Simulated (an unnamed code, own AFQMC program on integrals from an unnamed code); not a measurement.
# GeNH3 (singlet): quantum Monte Carlo beside coupled cluster at distance Ge1–N2 = 2.866 Å, cc-pVDZ, part 2 of 2

unnamed code, Gaussian basis, and an in-house AFQMC program on its integrals; all values are calculated; cc-pVDZ, frozen cores.

**9. Phaseless AFQMC, CISD trial on RHF**

It reads the integrals that the CCSD(T) run on this determinant wrote.

Launch:

```sh
$ afqmc ham --method phaseless --trial cisd --walkers 60 --populations 1 --least-time 40 --time-step 0.005 --steps-per-block 50 --equilibration-blocks 40 --max-blocks 300 --target-error 0.00084 --factor-cut 1e-05 --seed 2713 --release-times 0.24,0.51,0.99,1.62,2.4 --release-step 0.03 --release-every 4 --taylor-order 6
```

The log of the run:

```text
orbitals 41  electrons 6 6  factors 312 of 597
reference energy -2131.37007565 Eh
CCSD correlation -0.30272443 Eh in 19 cycles, weight of the determinant in the CISD state 0.6514
energy of the start -2131.672800 Eh
 block  time / (1/Eh)  mean weight  energy / Eh
     1     0.250  0.9996  -2131.668334
     2     0.500  0.9993  -2131.669303
     3     0.750  0.9988  -2131.677063
     4     1.000  1.0004  -2131.679757
     5     1.250  0.9988  -2131.680146
     6     1.500  0.9986  -2131.677922
     7     1.750  1.0003  -2131.705933
     8     2.000  0.9983  -2131.700664
     9     2.250  1.0005  -2131.687176
    10     2.500  1.0000  -2131.685872
    17     4.250  0.9999  -2131.697209
    25     6.250  0.9985  -2131.703291
    33     8.250  1.0007  -2131.699433
    41    10.250  1.0004  -2131.687416
    49    12.250  1.0024  -2131.696932
    57    14.250  1.0010  -2131.726798
    65    16.250  1.0016  -2131.694578
    73    18.250  1.0023  -2131.698491
    81    20.250  1.0020  -2131.701401
    89    22.250  0.9998  -2131.708332
    97    24.250  0.9987  -2131.717886
   105    26.250  1.0009  -2131.696154
   113    28.250  1.0005  -2131.689747
   121    30.250  1.0034  -2131.684122
   129    32.250  1.0044  -2131.701095
   137    34.250  0.9975  -2131.683170
   145    36.250  0.9991  -2131.698626
   153    38.250  0.9965  -2131.685432
   161    40.250  1.0025  -2131.680504
   169    42.250  1.0022  -2131.689487
   177    44.250  0.9982  -2131.689112
   185    46.250  0.9998  -2131.729465
   193    48.250  1.0016  -2131.678923
   201    50.250  1.0027  -2131.693696
   209    52.250  0.9990  -2131.683018
   217    54.250  1.0018  -2131.694417
   225    56.250  1.0013  -2131.685691
   233    58.250  1.0005  -2131.693175
   241    60.250  0.9989  -2131.693161
   249    62.250  0.9990  -2131.673807
   257    64.250  1.0013  -2131.690658
   265    66.250  1.0019  -2131.692436
   273    68.250  0.9986  -2131.674305
   281    70.250  1.0017  -2131.693249
   289    72.250  1.0023  -2131.692973
   297    74.250  1.0027  -2131.729836
   305    76.250  1.0015  -2131.687513
   313    78.250  0.9997  -2131.744939
   321    80.250  0.9981  -2131.704571
   329    82.250  0.9987  -2131.706895
   337    84.250  0.9994  -2131.683684
blocks merged  error / Eh  count
     1  0.000871  300
     2  0.001068  150
     4  0.001307  75
     8  0.001517  37
    16  0.001615  18
    32  0.001869  9
released: time / (1/Eh)  energy / Eh  error  mean overlap
  0.24  -2131.693644  0.001475  1.0036
  0.51  -2131.697700  0.001687  0.9857
  0.99  -2131.695885  0.002574  0.9938
  1.62  -2131.699882  0.003715  0.9815
  2.40  -2131.697739  0.005512  0.9279
energy -2131.694463 +/- 0.001615 Eh
```

Energy -58006.3614 ± 0.0439 eV. Caveats: constraint bias not in the error; error above the target.

**10. UHF**

The input, in.yaml:

```yaml
crystal:
  periodic: [false, false, false]
  atoms:
    - {symbol: Ge, position_ang: [0.000000, -0.035706, 0.522929]}
    - {symbol: N, position_ang: [0.000000, 0.063630, -2.341349]}
    - {symbol: H, position_ang: [0.000000, 1.560550, 0.652458]}
    - {symbol: H, position_ang: [0.000000, 0.901656, -2.900125]}
    - {symbol: H, position_ang: [0.000000, -0.773195, -2.902405]}
basis:
  gaussian: {orbitals: cc-pVDZ}
magnetization: {spin_polarized: true, initial_magnetization: 0}
hamiltonian: {xc: hf}
output: {orbitals: {seedname: orbitals}}
```

Launch:

```sh
$ dft run in.yaml --threads 1 --pin off --events-out ev --progress --plain --max-ram 1382MiB
```

The log of the run, cut to the lines that bear on the results:

```text
Functional definition: HF
  name "HF"
  cite "Fock, Z. Phys. 61, 126 (1930) doi:10.1007/BF01340294"
  parent pbe
[...]
597 factors; integrals over basis functions are off by at most 1.2e-3 eV
[...]
mean field -57999.57386273 eV, -2131.4450259322 hartree, gradient 2.8e-5 eV, S^2 1.007343; 6 other end points of the search recorded, 0 dependent functions left out
reference -57999.57386273 eV, -2131.4450259322 hartree; 21, 21 occupied and 35, 35 virtual orbitals, 597 factors
Total energy: -57999.57386273 eV, -2131.4450259322 hartree
```

Wall time 1.5 s (1 thread of AMD EPYC 9R45 (Zen 5), shared host).

From the report: ⟨S²⟩ of the determinant 1.007 (pure singlet: 0.00). The determinant is far from a pure spin state, so its energy mixes those of several spin states (harmless only where they are near-degenerate, as at dissociation).

**11. CCSD(T) on UHF**

Edit in.yaml of step 10 so:

```diff
@@ -11,3 +11,2 @@
 magnetization: {spin_polarized: true, initial_magnetization: 0}
-hamiltonian: {xc: hf}
-output: {orbitals: {seedname: orbitals}}
+correlation: {method: ccsd_t, electrons: outside_noble_gas, hamiltonian_folder: ham}
```

Same command.

The log of the run, cut to the lines that bear on the results:

```text
Functional definition: HF
  name "HF"
  cite "Fock, Z. Phys. 61, 126 (1930) doi:10.1007/BF01340294"
  parent pbe
[...]
597 factors; integrals over basis functions are off by at most 1.2e-3 eV
[...]
mean field -57999.57386273 eV, -2131.4450259322 hartree, gradient 1.6e-6 eV, S^2 1.007343; 19 other end points of the search recorded, 0 dependent functions left out
determinant -57999.57386273 eV, -2131.4450259322 hartree, with singles and doubles -58006.32461329 eV, -2131.6931114393 hartree
determinant -57998.62159647 eV, -2131.4100307925 hartree, with singles and doubles -58005.38230034 eV, -2131.6584820771 hartree
determinant -57997.82711452 eV, -2131.3808341194 hartree, with singles and doubles -58005.54839022 eV, -2131.6645857676 hartree
determinant -57997.53436159 eV, -2131.3700756478 hartree, with singles and doubles -58005.71271246 eV, -2131.6706244987 hartree
determinant -57997.28395233 eV, -2131.3608732771 hartree, with singles and doubles -58004.01991084 eV, -2131.6084151864 hartree
determinant -57996.45568666 eV, -2131.3304350750 hartree, with singles and doubles -58002.98579095 eV, -2131.5704119814 hartree
determinant -57996.41827043 eV, -2131.3290600541 hartree, with singles and doubles -58002.97929557 eV, -2131.5701732809 hartree
determinant -57996.32366592 eV, -2131.3255834025 hartree, with singles and doubles -58003.00184030 eV, -2131.5710017844 hartree
15 core orbitals not correlated: weight in the atoms' cores, before any rotation towards them, 1.000 or more for the frozen orbitals, at most 0.000 for the correlated occupied ones
reference -57999.57386273 eV, -2131.4450259322 hartree; 6, 6 occupied and 35, 35 virtual orbitals, 597 factors
second order -5.64577529 eV of doubles, -0.00000000 eV of singles
cycle   1  -6.75109594 eV  change   -3.5e-4 eV  update   6.5e-3
[...]
cycle  12  -6.76795202 eV  change    9.8e-6 eV  update   1.0e-5
perturbative correction -0.15177406 eV, -0.0055775938 hartree
Total energy: -58006.49358881 eV, -2131.6993211752 hartree
```

It took 9 s on 1 thread of AMD EPYC 9R45 (Zen 5), shared host.

From the report: ⟨S²⟩ of the determinant 1.007 (pure singlet: 0.00); correlation -6.9197 eV; T1 0.036; largest double amplitude 0.07. The determinant is far from a pure spin state, so its energy mixes those of several spin states (harmless only where they are near-degenerate, as at dissociation).

This run also writes the integrals to the folder ham.

**12. Phaseless AFQMC, CISD trial on UHF**

It reads the integrals that the CCSD(T) run on this determinant wrote.

Launch:

```sh
$ afqmc ham --method phaseless --trial cisd --walkers 60 --populations 1 --least-time 40 --time-step 0.005 --steps-per-block 50 --equilibration-blocks 40 --max-blocks 300 --target-error 0.00084 --factor-cut 1e-05 --start spin_pure --seed 2713 --release-times 0.24,0.51,0.99,1.62,2.4 --release-step 0.03 --release-every 4 --taylor-order 6
```

The log of the run:

```text
orbitals 41  electrons 6 6  factors 312 of 597
reference energy -2131.44502593 Eh
CCSD correlation -0.24871747 Eh in 18 cycles, weight of the determinant in the CISD state 0.8507
energy of the start -2131.659078 Eh
 block  time / (1/Eh)  mean weight  energy / Eh
     1     0.250  0.9999  -2131.675522
     2     0.500  0.9994  -2131.681871
     3     0.750  0.9993  -2131.690002
     4     1.000  1.0003  -2131.696571
     5     1.250  0.9988  -2131.696422
     6     1.500  0.9986  -2131.696946
     7     1.750  1.0001  -2131.704200
     8     2.000  0.9985  -2131.705195
     9     2.250  1.0006  -2131.703507
    10     2.500  1.0001  -2131.704855
    17     4.250  0.9995  -2131.701178
    25     6.250  0.9996  -2131.702387
    33     8.250  1.0009  -2131.706592
    41    10.250  1.0022  -2131.704828
    49    12.250  1.0016  -2131.702601
    57    14.250  1.0004  -2131.712603
    65    16.250  1.0019  -2131.705238
    73    18.250  1.0028  -2131.707230
    81    20.250  1.0021  -2131.704059
    89    22.250  1.0000  -2131.714718
    97    24.250  0.9997  -2131.710755
   105    26.250  1.0009  -2131.712429
   113    28.250  1.0006  -2131.702777
   121    30.250  1.0028  -2131.694809
   129    32.250  1.0039  -2131.700788
   137    34.250  0.9975  -2131.696493
   145    36.250  0.9979  -2131.709591
   153    38.250  0.9982  -2131.705731
   161    40.250  1.0022  -2131.702256
   169    42.250  1.0017  -2131.709694
   177    44.250  0.9987  -2131.717367
   185    46.250  0.9973  -2131.720476
   193    48.250  1.0011  -2131.695316
   201    50.250  1.0029  -2131.707955
   209    52.250  1.0000  -2131.706469
   217    54.250  1.0020  -2131.718644
   225    56.250  1.0004  -2131.693309
   233    58.250  1.0008  -2131.708510
   241    60.250  0.9997  -2131.705245
   249    62.250  0.9984  -2131.706238
   257    64.250  1.0009  -2131.708419
   265    66.250  1.0009  -2131.685611
   273    68.250  0.9982  -2131.694475
   281    70.250  1.0019  -2131.722450
   289    72.250  1.0022  -2131.700661
   297    74.250  1.0020  -2131.710453
   305    76.250  1.0010  -2131.692471
   313    78.250  0.9985  -2131.711394
   321    80.250  0.9967  -2131.712409
   329    82.250  0.9987  -2131.712202
   337    84.250  0.9992  -2131.706140
blocks merged  error / Eh  count
     1  0.000529  300
     2  0.000662  150
     4  0.000810  75
     8  0.000926  37
    16  0.001017  18
    32  0.001064  9
released: time / (1/Eh)  energy / Eh  error  mean overlap
  0.24  -2131.706620  0.001039  0.9999
  0.51  -2131.708188  0.000819  0.9848
  0.99  -2131.710425  0.001368  0.9729
  1.62  -2131.709035  0.001300  0.9718
  2.40  -2131.712154  0.002212  0.9488
energy -2131.705697 +/- 0.001017 Eh
```

Hardware: 1 thread of AMD EPYC 9R45 (Zen 5), shared host.

Energy -58006.6671 ± 0.0277 eV. Caveats: constraint bias not in the error.

**13. AFQMC on the ladder**

On the RHF determinant, counted from CCSD(T) (a yardstick, not exact):

| level | energy (eV) | from CCSD(T) (kcal/mol) | statistical error (kcal/mol) |
| --- | --- | --- | --- |
| HF | -57997.5344 | +209.85 |  |
| MP2 | -58004.8757 | +40.55 |  |
| CCSD | -58005.7719 | +19.89 |  |
| CCSD(T) | -58006.6343 | 0.00 |  |
| Phaseless AFQMC, CISD trial, step 0.005, 60 walkers | -58006.3614 | +6.29 | 1.01 |

On the UHF determinant, counted from CCSD(T) (a yardstick, not exact):

```
                                              level  energy (eV)  from CCSD(T) (kcal/mol)  statistical error (kcal/mol)
                                                 HF  -57999.5739                  +159.57
                                                MP2  -58005.2196                   +29.38
                                               CCSD  -58006.3418                    +3.50
                                            CCSD(T)  -58006.4936                     0.00
Phaseless AFQMC, CISD trial, step 0.005, 60 walkers  -58006.6671                    -4.00                          0.64
```

The functionals' totals stand on their own zeros and serve differences with other points: PBE -58042.565 eV; r2SCAN -58051.653 eV; PBE0 -58043.831 eV; B3LYP -58054.315 eV; wB97M-V -58048.689 eV; B2PLYP -58039.730 eV.

**14. Results**

The summary covers parts 1 to 2.

```
                                       quantity                  value
Phaseless AFQMC, CISD trial on RHF from CCSD(T)  +6.29 ± 1.01 kcal/mol
Phaseless AFQMC, CISD trial on UHF from CCSD(T)  -4.00 ± 0.64 kcal/mol
```

**Reading.** On RHF the phaseless walk with the CISD trial lies +6.29 kcal/mol from CCSD(T), 6 times its error bar. On UHF the phaseless walk with the CISD trial lies -4.00 kcal/mol from CCSD(T), 6 times its error bar. Error bars are statistical and leave out the constraint, the time step and what remains of the start.
